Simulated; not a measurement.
Program: an electronic-structure code.

Input:

```yaml
crystal:
  lattice:
    - [-2.459, 4.259113, 5.407]
    - [4.918, 0.0, 5.407]
    - [4.918, 8.518226, 0.0]
  atoms:
    - { symbol: Si, position: [0.06198915, 0.56213564, 0.99492893] }
    - { symbol: Si, position: [0.40114982, 0.93974572, 0.02411761] }
    - { symbol: Si, position: [0.00062173, 0.0016485, 0.25799202] }
    - { symbol: O, position: [0.29587683, 0.45134766, 0.99364836] }
    - { symbol: O, position: [0.17275381, 0.03613376, 0.10252035] }
    - { symbol: O, position: [0.58291984, 0.31031788, 0.13742799] }
    - { symbol: O, position: [0.92610672, 0.20617085, 0.31171345] }
    - { symbol: O, position: [0.56102525, 0.9856784, 0.08260364] }
    - { symbol: Si, position: [0.10731303, 0.57259865, 0.4537877] }
    - { symbol: Si, position: [0.41203448, 0.92760601, 0.53561315] }
    - { symbol: Si, position: [0.00195281, -0.01360713, 0.78090886] }
    - { symbol: O, position: [0.32738564, 0.45922507, 0.48258434] }
    - { symbol: O, position: [0.19383626, 0.00863105, 0.63788835] }
    - { symbol: O, position: [0.94578445, 0.53028111, 0.61527761] }
    - { symbol: O, position: [0.6198422, 0.30486054, 0.61808851] }
    - { symbol: O, position: [0.92298386, 0.19077889, 0.83446461] }
    - { symbol: O, position: [0.58578239, 0.98156928, 0.57312081] }
    - { symbol: Si, position: [0.59288518, 0.07135081, 0.20322125] }
    - { symbol: Si, position: [0.91044693, 0.448444, 0.25999111] }
    - { symbol: Si, position: [0.52243648, 0.49909733, 0.50076993] }
    - { symbol: O, position: [0.81377535, 0.95611815, 0.23019542] }
    - { symbol: O, position: [0.67760701, 0.54870488, 0.33588025] }
    - { symbol: O, position: [0.42065387, 0.0306508, 0.35922018] }
    - { symbol: O, position: [0.08619227, 0.81400578, 0.38530949] }
    - { symbol: O, position: [0.45458632, 0.68690038, 0.57295017] }
    - { symbol: "N", position: [0.08237309, 0.47924499, 0.32599963], spin: 0.46 }
    - { symbol: Si, position: [0.61709419, 0.06967546, 0.69219137] }
    - { symbol: Si, position: [0.88451182, 0.43220767, 0.79357285] }
    - { symbol: Si, position: [0.48642932, 0.49704792, 0.01490147] }
    - { symbol: O, position: [0.8307631, 0.94803611, 0.72911889] }
    - { symbol: O, position: [0.64804912, 0.52686305, 0.85298123] }
    - { symbol: O, position: [0.4377739, 0.03887935, 0.84510143] }
    - { symbol: O, position: [0.05015926, 0.80255513, 0.92392963] }
    - { symbol: O, position: [0.43009903, 0.69882792, 0.06933463] }
    - { symbol: O, position: [0.0082616, 0.48005757, 0.88213416] }
magnetization:
  spin_polarized: true
basis:
  ecutwfc: 420.0
kpoints:
  mp_grid: { grid: [2, 2, 2] }
hamiltonian:
  xc: pbe
  dispersion: d3bj
  pseudopotentials: { kind: paw, paw: { folder: soft_1 } }
scf:
  occupations: { method: fermi_dirac, width: 0.02 }
  lower_state_search: "off"
  max_iter: 86
neb:
  images: 3
  f_tol: 0.05
  max_iterations: 8
  order_check: false
  final_atoms:
    - { symbol: Si, position: [0.12238213, 0.56133516, 0.94431861] }
    - { symbol: Si, position: [0.39857255, 0.93995228, 0.03606889] }
    - { symbol: Si, position: [0.00179604, 0.0104393, 0.27164193] }
    - { symbol: O, position: [0.35844864, 0.47875544, 0.93886189] }
    - { symbol: O, position: [0.18060611, 0.05325548, 0.12035102] }
    - { symbol: O, position: [0.55696384, 0.31829911, 0.14650196] }
    - { symbol: O, position: [0.95002413, 0.19141587, 0.351753] }
    - { symbol: O, position: [0.5746026, 0.98417276, 0.07907936] }
    - { symbol: Si, position: [0.08102543, 0.55432919, 0.43921832] }
    - { symbol: Si, position: [0.38916985, 0.92291656, 0.53450985] }
    - { symbol: Si, position: [-0.00979065, 0.00160183, 0.76720486] }
    - { symbol: O, position: [0.31663631, 0.45500628, 0.44550153] }
    - { symbol: O, position: [0.17284775, 0.04083347, 0.61825498] }
    - { symbol: O, position: [0.9348837, 0.51121915, 0.60918649] }
    - { symbol: O, position: [0.55316172, 0.29978014, 0.62990726] }
    - { symbol: O, position: [0.91190349, 0.19210336, 0.83898611] }
    - { symbol: O, position: [0.56457704, 0.95006428, 0.58858222] }
    - { symbol: Si, position: [0.59342039, 0.07735183, 0.20142609] }
    - { symbol: Si, position: [0.92113435, 0.43754924, 0.31019864] }
    - { symbol: Si, position: [0.48290262, 0.49573938, 0.50316593] }
    - { symbol: O, position: [0.81615483, 0.99126636, 0.22589093] }
    - { symbol: O, position: [0.68204792, 0.53835512, 0.36977083] }
    - { symbol: O, position: [0.42441231, 0.01924708, 0.35558506] }
    - { symbol: O, position: [0.0681853, 0.79613138, 0.38439394] }
    - { symbol: O, position: [0.38966802, 0.68784818, 0.57486038] }
    - { symbol: "N", position: [-0.02880294, 0.5056733, 0.11970487] }
    - { symbol: Si, position: [0.58851515, 0.06014184, 0.69857021] }
    - { symbol: Si, position: [0.91243572, 0.42857412, 0.78749921] }
    - { symbol: Si, position: [0.50964199, 0.51231654, 0.01225095] }
    - { symbol: O, position: [0.81312832, 0.96755951, 0.72065762] }
    - { symbol: O, position: [0.70576088, 0.55182223, 0.87715553] }
    - { symbol: O, position: [0.42301645, 0.01963539, 0.85756512] }
    - { symbol: O, position: [0.0678723, 0.80465716, 0.89095253] }
    - { symbol: O, position: [0.41139617, 0.7007577, 0.08699141] }
```

Command:

```bash
$ dft run input.yaml --threads 4 --pin off --max-ram 10240MiB --backend cpu --events-out ev --progress --plain --runs-dir out
```

Task: What does the program answer?

Result: The program refused the input.

```
Error: invalid value for `neb.final_atoms`: lists 34 atoms but crystal.atoms has 35 — the final endpoint must contain the same atoms in the same order
```

A run of the PBE-D3(BJ) path search behind this (35 atoms in its input) lasted 0.02 s of wall time on 4 threads of Arm Neoverse V2. The host was shared, and the program was a development build.
